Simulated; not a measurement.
# TaN: Ti on a Ta site

Aim: put Ti on a Ta site into a supercell of TaN (Fm-3m host), relax it, and see where its spin, its levels and any extra charge sit.

Method: DFT PBE, scalar-relativistic, plane waves, PAW.

**1. Starting point**

It takes space group Fm-3m (No. 225, cubic). The conventional cell has a = 4.358 Å, b = 4.358 Å, c = 4.358 Å, α = 90.00°, β = 90.00°, γ = 90.00°. Around Ta (site symmetry m-3m) lie 6 N at 2.18 Å. N (site symmetry m-3m) is surrounded by 6 Ta at 2.18 Å.

As a file:

```
CELL_PARAMETERS angstrom
0.00000 6.53700 6.53700
6.53700 0.00000 6.53700
6.53700 6.53700 0.00000
ATOMIC_POSITIONS crystal
Ta 0.16667 0.16667 0.16667
Ta 0.16667 0.16667 0.50000
Ta 0.16667 0.16667 0.83333
Ta 0.16667 0.50000 0.16667
Ta 0.16667 0.50000 0.50000
Ta 0.16667 0.50000 0.83333
Ta 0.16667 0.83333 0.16667
Ta 0.16667 0.83333 0.50000
Ta 0.16667 0.83333 0.83333
Ta 0.50000 0.16667 0.16667
Ta 0.50000 0.16667 0.50000
Ta 0.50000 0.16667 0.83333
Ta 0.50000 0.50000 0.16667
Ta 0.50000 0.50000 0.50000
Ta 0.50000 0.50000 0.83333
Ta 0.50000 0.83333 0.16667
Ta 0.50000 0.83333 0.50000
Ta 0.50000 0.83333 0.83333
Ta 0.83333 0.16667 0.16667
Ta 0.83333 0.16667 0.50000
Ta 0.83333 0.16667 0.83333
Ta 0.83333 0.50000 0.16667
Ta 0.83333 0.50000 0.50000
Ta 0.83333 0.50000 0.83333
Ta 0.83333 0.83333 0.16667
Ta 0.83333 0.83333 0.50000
Ta 0.83333 0.83333 0.83333
N 0.00000 0.00000 0.00000
N 0.00000 0.00000 0.33333
N 0.00000 0.00000 0.66667
N 0.00000 0.33333 0.00000
N 0.00000 0.33333 0.33333
N 0.00000 0.33333 0.66667
N 0.00000 0.66667 0.00000
N 0.00000 0.66667 0.33333
N 0.00000 0.66667 0.66667
N 0.33333 0.00000 0.00000
N 0.33333 0.00000 0.33333
N 0.33333 0.00000 0.66667
N 0.33333 0.33333 0.00000
N 0.33333 0.33333 0.33333
N 0.33333 0.33333 0.66667
N 0.33333 0.66667 0.00000
N 0.33333 0.66667 0.33333
N 0.33333 0.66667 0.66667
N 0.66667 0.00000 0.00000
N 0.66667 0.00000 0.33333
N 0.66667 0.00000 0.66667
N 0.66667 0.33333 0.00000
N 0.66667 0.33333 0.33333
N 0.66667 0.33333 0.66667
N 0.66667 0.66667 0.00000
N 0.66667 0.66667 0.33333
N 0.66667 0.66667 0.66667
```

The runs take a perfect supercell of 54 atoms; the defect goes to fractional position (0.167, 0.167, 0.167).

**2. The perfect supercell**

The input, input.yaml:

```yaml
crystal:
  lattice:
    - [0.0, 6.537, 6.537]
    - [6.537, 0.0, 6.537]
    - [6.537, 6.537, 0.0]
  atoms:
    - { symbol: Ta, position: [0.166667, 0.166667, 0.166667] }
    - { symbol: Ta, position: [0.166667, 0.166667, 0.5] }
    - { symbol: Ta, position: [0.166667, 0.166667, 0.833333] }
    - { symbol: Ta, position: [0.166667, 0.5, 0.166667] }
    - { symbol: Ta, position: [0.166667, 0.5, 0.5] }
    - { symbol: Ta, position: [0.166667, 0.5, 0.833333] }
    - { symbol: Ta, position: [0.166667, 0.833333, 0.166667] }
    - { symbol: Ta, position: [0.166667, 0.833333, 0.5] }
    - { symbol: Ta, position: [0.166667, 0.833333, 0.833333] }
    - { symbol: Ta, position: [0.5, 0.166667, 0.166667] }
    - { symbol: Ta, position: [0.5, 0.166667, 0.5] }
    - { symbol: Ta, position: [0.5, 0.166667, 0.833333] }
    - { symbol: Ta, position: [0.5, 0.5, 0.166667] }
    - { symbol: Ta, position: [0.5, 0.5, 0.5] }
    - { symbol: Ta, position: [0.5, 0.5, 0.833333] }
    - { symbol: Ta, position: [0.5, 0.833333, 0.166667] }
    - { symbol: Ta, position: [0.5, 0.833333, 0.5] }
    - { symbol: Ta, position: [0.5, 0.833333, 0.833333] }
    - { symbol: Ta, position: [0.833333, 0.166667, 0.166667] }
    - { symbol: Ta, position: [0.833333, 0.166667, 0.5] }
    - { symbol: Ta, position: [0.833333, 0.166667, 0.833333] }
    - { symbol: Ta, position: [0.833333, 0.5, 0.166667] }
    - { symbol: Ta, position: [0.833333, 0.5, 0.5] }
    - { symbol: Ta, position: [0.833333, 0.5, 0.833333] }
    - { symbol: Ta, position: [0.833333, 0.833333, 0.166667] }
    - { symbol: Ta, position: [0.833333, 0.833333, 0.5] }
    - { symbol: Ta, position: [0.833333, 0.833333, 0.833333] }
    - { symbol: "N", position: [0.0, 0.0, 0.0] }
    - { symbol: "N", position: [0.0, 0.0, 0.333333] }
    - { symbol: "N", position: [0.0, 0.0, 0.666667] }
    - { symbol: "N", position: [0.0, 0.333333, 0.0] }
    - { symbol: "N", position: [0.0, 0.333333, 0.333333] }
    - { symbol: "N", position: [0.0, 0.333333, 0.666667] }
    - { symbol: "N", position: [0.0, 0.666667, 0.0] }
    - { symbol: "N", position: [0.0, 0.666667, 0.333333] }
    - { symbol: "N", position: [0.0, 0.666667, 0.666667] }
    - { symbol: "N", position: [0.333333, 0.0, 0.0] }
    - { symbol: "N", position: [0.333333, 0.0, 0.333333] }
    - { symbol: "N", position: [0.333333, 0.0, 0.666667] }
    - { symbol: "N", position: [0.333333, 0.333333, 0.0] }
    - { symbol: "N", position: [0.333333, 0.333333, 0.333333] }
    - { symbol: "N", position: [0.333333, 0.333333, 0.666667] }
    - { symbol: "N", position: [0.333333, 0.666667, 0.0] }
    - { symbol: "N", position: [0.333333, 0.666667, 0.333333] }
    - { symbol: "N", position: [0.333333, 0.666667, 0.666667] }
    - { symbol: "N", position: [0.666667, 0.0, 0.0] }
    - { symbol: "N", position: [0.666667, 0.0, 0.333333] }
    - { symbol: "N", position: [0.666667, 0.0, 0.666667] }
    - { symbol: "N", position: [0.666667, 0.333333, 0.0] }
    - { symbol: "N", position: [0.666667, 0.333333, 0.333333] }
    - { symbol: "N", position: [0.666667, 0.333333, 0.666667] }
    - { symbol: "N", position: [0.666667, 0.666667, 0.0] }
    - { symbol: "N", position: [0.666667, 0.666667, 0.333333] }
    - { symbol: "N", position: [0.666667, 0.666667, 0.666667] }
basis:
  ecutwfc: 420
  fft_grid_basis: typed
kpoints:
  mp_grid: { grid: [2, 2, 2] }
hamiltonian:
  xc: pbe
  pseudopotentials: { kind: paw }
scf:
  occupations: { method: gaussian, width: 0.05 }
output:
  forces: true
  stress: false
  eigenvalues: true
  bader: false
  write_density: true
  volumetric_format: npy
```

The run is started by

```console
$ dft run input.yaml --threads 8 --pin off --max-ram 16384MiB --backend cpu --events-out ev --progress --plain --runs-dir out
```

Standard output, shortened:

```text
Warning: the atoms were moved onto the symmetric positions of the space group found under crystal.symmetry.tolerance 1.0e-5 (fractional; no operation is sought that the atoms, as they stand in a round, miss by more than twice it, and no atom is moved by as much as it), and the run uses [...]
Warning: RAYON_NUM_THREADS=8 ignored (pool sized by the plan → 8); use --threads N
[...]
Pseudopotentials: kind: paw
Pseudopotential: Ta, paw, valence charge 13, recommended cutoff 420 eV (normal), Ta.paw
Pseudopotential: N, paw, valence charge 5, recommended cutoff 420 eV (normal), N.paw
Functional definition: PBE
[...]
Crystal: 54 atoms, lattice volume = 558.683 Å³
Basis set: ecut = 420 eV, 10969 PW (Γ), exchange–correlation on 128×128×128 points (8 copies of the dense FFT grid, shifted against one another)
[...]
SCF iter   6: F=-278581.066665 eV  HF=-278581.066665 eV  |F-HF|=3.11e-8  |Δ(HF+E_count)|=   8.98e-8  Δρ=3.35e-6  dr2=3.99e-8  ethr=2.06e-11  ⟨swp⟩=9.3  Hψ=3149  notcnv=0
[...]
SCF converged after 6 iterations
Free energy (F): -278581.066665 eV
[...]
E sigma→0 (E₀):  -278581.036854 eV
Entropy (-TS):   -0.059623 eV (-1.104 meV/atom)
Fermi energy:    22.418574 eV
[...]
--- Forces (eV/Å), atoms counted from 1 ---
  atom   1  Ta     0.00000000    -0.00000000     0.00000000
  atom   2  Ta     0.00000000     0.00000000    -0.00000000
  atom   3  Ta     0.00000000    -0.00000000    -0.00000000
  atom   4  Ta     0.00000000     0.00000000     0.00000000
  atom   5  Ta     0.00000000     0.00000000     0.00000000
  atom   6  Ta     0.00000000     0.00000000    -0.00000000
  atom   7  Ta     0.00000000     0.00000000     0.00000000
  atom   8  Ta     0.00000000     0.00000000    -0.00000000
[...]
--- Band table (eV) ---
[...]
```

Wall time 3.8 s (8 threads of Arm Neoverse V2, shared host); peak memory 2.5 GiB.

**3. Relaxing the defect cell**

Atoms within 3.2 Å of the site are nudged at random by about 0.03 Å, and the nearest get small starting moments, so that symmetry and spin can break.

The input, input.yaml:

```yaml
crystal:
  lattice:
    - [0.0, 6.537, 6.537]
    - [6.537, 0.0, 6.537]
    - [6.537, 6.537, 0.0]
  atoms:
    - { symbol: Ti, position: [0.1666557045, 0.163427291, 0.1706667937], spin: 0.5 }
    - { symbol: Ta, position: [0.1660399547, 0.1615458315, 0.5029375432] }
    - { symbol: Ta, position: [0.1594897298, 0.1683804129, 0.8317900135] }
    - { symbol: Ta, position: [0.1712712694, 0.4978380509, 0.1673370834] }
    - { symbol: Ta, position: [0.166667, 0.5, 0.5] }
    - { symbol: Ta, position: [0.163968748, 0.506363954, 0.8294291635] }
    - { symbol: Ta, position: [0.1646857454, 0.8316475419, 0.1620992062] }
    - { symbol: Ta, position: [0.1644274799, 0.8364817649, 0.5016544562] }
    - { symbol: Ta, position: [0.166667, 0.833333, 0.833333] }
    - { symbol: Ta, position: [0.5060390313, 0.162130025, 0.1669413555] }
    - { symbol: Ta, position: [0.5, 0.166667, 0.5] }
    - { symbol: Ta, position: [0.4979015706, 0.1670646586, 0.8318743044] }
    - { symbol: Ta, position: [0.5, 0.5, 0.166667] }
    - { symbol: Ta, position: [0.5, 0.5, 0.5] }
    - { symbol: Ta, position: [0.5, 0.5, 0.833333] }
    - { symbol: Ta, position: [0.5013221921, 0.8352734773, 0.1643273779] }
    - { symbol: Ta, position: [0.5, 0.833333, 0.5] }
    - { symbol: Ta, position: [0.5, 0.833333, 0.833333] }
    - { symbol: Ta, position: [0.8387843257, 0.1716163516, 0.1622242752] }
    - { symbol: Ta, position: [0.8382797728, 0.1663967892, 0.497081797] }
    - { symbol: Ta, position: [0.833333, 0.166667, 0.833333] }
    - { symbol: Ta, position: [0.8223137933, 0.5055388731, 0.1675767637] }
    - { symbol: Ta, position: [0.833333, 0.5, 0.5] }
    - { symbol: Ta, position: [0.833333, 0.5, 0.833333] }
    - { symbol: Ta, position: [0.833333, 0.833333, 0.166667] }
    - { symbol: Ta, position: [0.833333, 0.833333, 0.5] }
    - { symbol: Ta, position: [0.833333, 0.833333, 0.833333] }
    - { symbol: "N", position: [0.0, 0.0, 0.0] }
    - { symbol: "N", position: [0.0020661253, 0.0009285965, 0.3327795917], spin: 0.5 }
    - { symbol: "N", position: [0.0, 0.0, 0.666667] }
    - { symbol: "N", position: [0.001411832, 0.3302847043, -0.0047092913], spin: 0.5 }
    - { symbol: "N", position: [-0.0053090239, 0.3320715794, 0.3348696658], spin: 0.5 }
    - { symbol: "N", position: [0.0, 0.333333, 0.666667] }
    - { symbol: "N", position: [0.0, 0.666667, 0.0] }
    - { symbol: "N", position: [0.0, 0.666667, 0.333333] }
    - { symbol: "N", position: [0.0, 0.666667, 0.666667] }
    - { symbol: "N", position: [0.3298666254, 0.0023475938, 0.0019265686], spin: 0.5 }
    - { symbol: "N", position: [0.3305968245, -0.0032330372, 0.338151221], spin: 0.5 }
    - { symbol: "N", position: [0.333333, 0.0, 0.666667] }
    - { symbol: "N", position: [0.3357219271, 0.3344364791, -0.0054452626], spin: 0.5 }
    - { symbol: "N", position: [0.333333, 0.333333, 0.333333] }
    - { symbol: "N", position: [0.333333, 0.333333, 0.666667] }
    - { symbol: "N", position: [0.333333, 0.666667, 0.0] }
    - { symbol: "N", position: [0.333333, 0.666667, 0.333333] }
    - { symbol: "N", position: [0.333333, 0.666667, 0.666667] }
    - { symbol: "N", position: [0.666667, 0.0, 0.0] }
    - { symbol: "N", position: [0.666667, 0.0, 0.333333] }
    - { symbol: "N", position: [0.666667, 0.0, 0.666667] }
    - { symbol: "N", position: [0.666667, 0.333333, 0.0] }
    - { symbol: "N", position: [0.666667, 0.333333, 0.333333] }
    - { symbol: "N", position: [0.666667, 0.333333, 0.666667] }
    - { symbol: "N", position: [0.666667, 0.666667, 0.0] }
    - { symbol: "N", position: [0.666667, 0.666667, 0.333333] }
    - { symbol: "N", position: [0.666667, 0.666667, 0.666667] }
magnetization:
  spin_polarized: true
basis:
  ecutwfc: 420
  fft_grid_basis: typed
kpoints:
  mp_grid: { grid: [2, 2, 2] }
hamiltonian:
  xc: pbe
  pseudopotentials: { kind: paw }
scf:
  occupations: { method: gaussian, width: 0.05 }
output:
  forces: true
  stress: false
  eigenvalues: false
  bader: false
  write_density: false
  volumetric_format: npy
  populations: true
relax:
  adjacent_minimum: "off"
  max_steps: 30
  f_tol: 0.05
```

The run is started by

```console
$ dft run input.yaml --threads 8 --pin off --max-ram 16384MiB --backend cpu --events-out ev --progress --plain --runs-dir out
```

Standard output:

```text
settings of this run that can trade accuracy for cost: output.eigenvalues: false. Do not mix this run's numbers with those of runs without the same settings; the input reference describes each key
Warning: RAYON_NUM_THREADS=8 ignored (pool sized by the plan → 8); use --threads N
Engine: dft, aarch64-unknown-linux-gnu
[... 1 set-up line as earlier in the session ...]
Pseudopotential: Ti, paw, valence charge 12, recommended cutoff 420 eV (normal), Ti.paw
[... 3 set-up lines as earlier in the session ...]
  parameter kappa = 0.804
  parameter beta = 0.06672455060314922
  exchange = pbe_x(kappa = kappa, mu = beta*pi^2/3)
  correlation = pbe_c(beta = beta)
Crystal: 54 atoms, lattice volume = 558.683 Å³
Basis set: ecut = 420 eV, 10969 PW (Γ), exchange–correlation on 128×128×128 points (8 copies of the dense FFT grid, shifted against one another)
Bands: 299, of which v1, the nominal top of the filled ones, is band 243 counted from 1 (242 counted from 0)
Symmetry: 1 space group operations
Space group: P1 (ITA 1), of the structure as read, at distance tolerance 8.2e-5 Å
Magnetic group: BNS 1.1 (UNI 1), of the structure as read, at distance tolerance 8.2e-5 Å
k-points: 8
Non-local potential: Ti, projectors of the file, l = 0: 3, l = 1: 2, l = 2: 3, l = 3: 1
Non-local potential: Ta, projectors of the file, l = 0: 3, l = 1: 2, l = 2: 2, l = 3: 1
Non-local potential: N, projectors of the file, l = 0: 2, l = 1: 2, l = 2: 1
PAW form: soft (Blöchl's): semilocal exchange-correlation on the pseudo side does not see the compensation charge
PAW one-centre angular grid: Ti, 590 points (default); XC on 64 Gauss nodes
PAW one-centre angular grid: Ta, 590 points (default); XC on 64 Gauss nodes
PAW one-centre angular grid: N, 110 points (default); XC on 64 Gauss nodes
Initial density: superposition of atomic densities (chi_scale 0.1, normalization cell, long waves kept (reshape's long-wave potential 0.05 eV rms))
Starting moments: Σ|m| = 3.5 μB on 7 of 54 sites
Initial wavefunctions: pseudopotential atomic-orbital guess
Functional: x = pbe(κ = 0.804, μ = 0.2195149727645171), c = pbe(β = 0.06672455060314922)
SCF iter   1: F=—  HF=-271130.151472 eV  |F-HF|=—  |Δ(HF+E_count)|=         —  Δρ=3.18e-2 (↑3.18e-2 ↓2.80e-2)  dr2=2.57e1  dr2_m=4.80e-1  M=1.046 μB ∫|m|=1.179 μB  β_m=0.30  ethr=3.10e-3  ⟨swp⟩=5.9  Hψ=17670  notcnv=0  defer=203
Mixer restart at iter 1: flushing history
preconditioner: auto → Kerker (q_TF=auto, 2.665 Å⁻¹)  [metal: Δε(μ)=0.009 eV  Ē_g=10.123 eV  σ=0.050 eV  W_gap=0.10  n_scr=168 (ndim 8)  ℏωp=25.8 eV  f_vac=0.000  D(μ)=32.16/eV (n_scr^D=330)]
spin=Collinear: Kerker preconditioning applied to the charge; magnetization (m = ρ↑ − ρ↓) channel mixes plain (no charge-response kernel on spin).
SCF iter   2: F=—  HF=-271134.696806 eV  |F-HF|=—  |Δ(HF+E_count)|=    4.55e0  Δρ=1.90e-2 (↑1.89e-2 ↓1.90e-2)  dr2=7.13e0  dr2_m=3.20e-1  M=0.572 μB ∫|m|=0.828 μB  β_m=0.49  ethr=3.10e-3  ⟨swp⟩=2.0  Hψ=7044  notcnv=0  defer=635
SCF iter   3: F=—  HF=-271147.869498 eV  |F-HF|=—  |Δ(HF+E_count)|=    1.32e1  Δρ=1.06e-2 (↑7.75e-3 ↓1.06e-2)  dr2=1.66e0  dr2_m=5.42e-2  M=0.224 μB ∫|m|=0.513 μB  β_m=0.75  ethr=1.47e-3  ⟨swp⟩=2.5  Hψ=7084  notcnv=0  defer=735
SCF iter   4: F=—  HF=-271150.554871 eV  |F-HF|=—  |Δ(HF+E_count)|=    2.69e0  Δρ=3.28e-3 (↑3.28e-3 ↓3.27e-3)  dr2=3.73e-1  dr2_m=5.39e-3  M=0.104 μB ∫|m|=0.304 μB  β_m=0.80  ethr=3.43e-4  ⟨swp⟩=3.0  Hψ=9410  notcnv=0  defer=658
SCF iter   5: F=—  HF=-271150.505142 eV  |F-HF|=—  |Δ(HF+E_count)|=   4.97e-2  Δρ=1.39e-3 (↑1.39e-3 ↓1.11e-3)  dr2=4.46e-2  dr2_m=1.32e-3  M=0.058 μB ∫|m|=0.212 μB  β_m=0.87  ethr=7.68e-5  ⟨swp⟩=2.0  Hψ=8493  notcnv=0  defer=658
SCF iter   6: F=—  HF=-271150.517301 eV  |F-HF|=—  |Δ(HF+E_count)|=         —  Δρ=1.10e-3 (↑1.10e-3 ↓5.12e-4)  dr2=1.28e-2  dr2_m=2.15e-3  M=0.007 μB ∫|m|=0.083 μB  β_m=0.87  ethr=9.19e-6  ⟨swp⟩=2.0  Hψ=8465  notcnv=0  defer=658
[... 130 lines left out ...]
    - { symbol: N, position: [-0.014065932889873903, -0.0020050126421421047, 0.0029434065820429034] }
    - { symbol: N, position: [0.00016056628157081523, 9.240584581051472e-5, 0.32549637665195885] }
    - { symbol: N, position: [-0.0090331232268293, 0.0005836597629798688, 0.689008046475528] }
    - { symbol: N, position: [0.020528288552898788, 0.3255156706645747, -0.0009640905681811418] }
    - { symbol: N, position: [-0.008490098797058865, 0.3494727081342076, 0.3159761121974849] }
    - { symbol: N, position: [0.02173644917744527, 0.33491911988361994, 0.6614067622463355] }
    - { symbol: N, position: [0.0008942871304447597, 0.6682295025581511, 0.016360102938662247] }
    - { symbol: N, position: [-0.007317188974213074, 0.6720251405683771, 0.3338396452593698] }
    - { symbol: N, position: [-0.0025623786606441823, 0.6559278758698985, 0.653822126243249] }
    - { symbol: N, position: [0.32991821290503986, -0.0025195047328276654, 0.01844776162620601] }
    - { symbol: N, position: [0.3289223414602561, -0.010241018602118818, 0.3468262208233046] }
    - { symbol: N, position: [0.32761815915255127, 0.004578376123536676, 0.6468366038521691] }
    - { symbol: N, position: [0.32469114186304704, 0.34155749308818606, -0.003691143787500517] }
    - { symbol: N, position: [0.34422317724856516, 0.30804755065825223, 0.33707312723775595] }
    - { symbol: N, position: [0.3175458675505015, 0.3368819770447886, 0.6790280457221141] }
    - { symbol: N, position: [0.3502118529350456, 0.658248249906719, -0.006225361128493756] }
    - { symbol: N, position: [0.3263126343375135, 0.6969290836121522, 0.32570000051214987] }
    - { symbol: N, position: [0.3450610644831522, 0.6646638419803634, 0.6593656734503166] }
    - { symbol: N, position: [0.6879168795884485, 0.0037748940350261773, -0.02482644069638129] }
    - { symbol: N, position: [0.6638982322869558, 0.02364197105817717, 0.3230224421797609] }
    - { symbol: N, position: [0.6786680856016216, -0.0033707191416004756, 0.6718681215443623] }
    - { symbol: N, position: [0.6451243503783515, 0.335519190400014, 0.020541426893273373] }
    - { symbol: N, position: [0.6801241095876955, 0.3226051400052614, 0.3339429714539386] }
    - { symbol: N, position: [0.659022778368769, 0.3337108687933315, 0.6558576696321958] }
    - { symbol: N, position: [0.6483911174268261, 0.6753524605630051, -0.006884915812691683] }
    - { symbol: N, position: [0.6684092189402963, 0.6438024003219996, 0.345020758369435] }
    - { symbol: N, position: [0.6636243418114288, 0.6643692171274217, 0.677718930415397] }
--- Löwdin populations: 54 sites ---
  site symbol       q [e]    m [muB]
     0     Ti     11.2274    -0.0000
     1     Ta     12.2198    -0.0000
     2     Ta     12.2306    -0.0000
     3     Ta     12.2030     0.0000
     4     Ta     12.2391    -0.0000
     5     Ta     12.1996     0.0000
     6     Ta     12.1864    -0.0000
     7     Ta     12.2293    -0.0000
     8     Ta     12.1980    -0.0000
     9     Ta     12.2215     0.0000
    10     Ta     12.2259     0.0000
    11     Ta     12.1894     0.0000
    12     Ta     12.2425    -0.0000
    13     Ta     12.1857     0.0000
    14     Ta     12.1462    -0.0000
    15     Ta     12.2382    -0.0000
    16     Ta     12.2150     0.0000
    17     Ta     12.2403    -0.0000
    18     Ta     12.1271     0.0000
    19     Ta     12.1802    -0.0000
    20     Ta     12.2607    -0.0000
    21     Ta     12.2098    -0.0000
    22     Ta     12.2278    -0.0000
    23     Ta     12.2489    -0.0000
    24     Ta     12.2129    -0.0000
    25     Ta     12.1905     0.0000
    26     Ta     12.2449    -0.0000
    27      N      5.7164     0.0000
    28      N      5.7690     0.0000
    29      N      5.6845     0.0000
    30      N      5.7121    -0.0000
    31      N      5.7092    -0.0000
    32      N      5.7073     0.0000
    33      N      5.7006     0.0000
    34      N      5.7178     0.0000
    35      N      5.7090     0.0000
    36      N      5.7003     0.0000
    37      N      5.7061     0.0000
    38      N      5.7058     0.0000
    39      N      5.7378    -0.0000
    40      N      5.7041    -0.0000
    41      N      5.7100     0.0000
    42      N      5.7146     0.0000
    43      N      5.6957     0.0000
    44      N      5.7656    -0.0000
    45      N      5.6967     0.0000
    46      N      5.7053    -0.0000
    47      N      5.7127     0.0000
    48      N      5.6800     0.0000
    49      N      5.7188    -0.0000
    50      N      5.7167     0.0000
    51      N      5.7234     0.0000
    52      N      5.7045     0.0000
    53      N      5.7080     0.0000
  spilling = 0.004180 (of n_electrons = 485.000000)
settings of this run that can trade accuracy for cost: output.eigenvalues: false. Do not mix this run's numbers with those of runs without the same settings; the input reference describes each key
```

Run time: 10 min. Hardware: 8 threads of Arm Neoverse V2, shared host; peak memory 6.4 GiB.

```tsv
step	energy from step 1 (eV)	largest force component (eV/Å)
1	0.000	1.089
2	-0.650	0.588
3	-1.415	1.510
4	-1.882	1.179
5	-2.719	0.613
6	-2.893	0.200
7	-2.935	0.200
8	-2.931	0.440
9	-2.985	0.114
10	-2.831	0.585
11	-3.020	0.141
12	-3.033	0.188
13	-2.982	0.259
14	-3.050	0.055
15	-3.052	0.031
```

(Continued in part 2 of 3.)
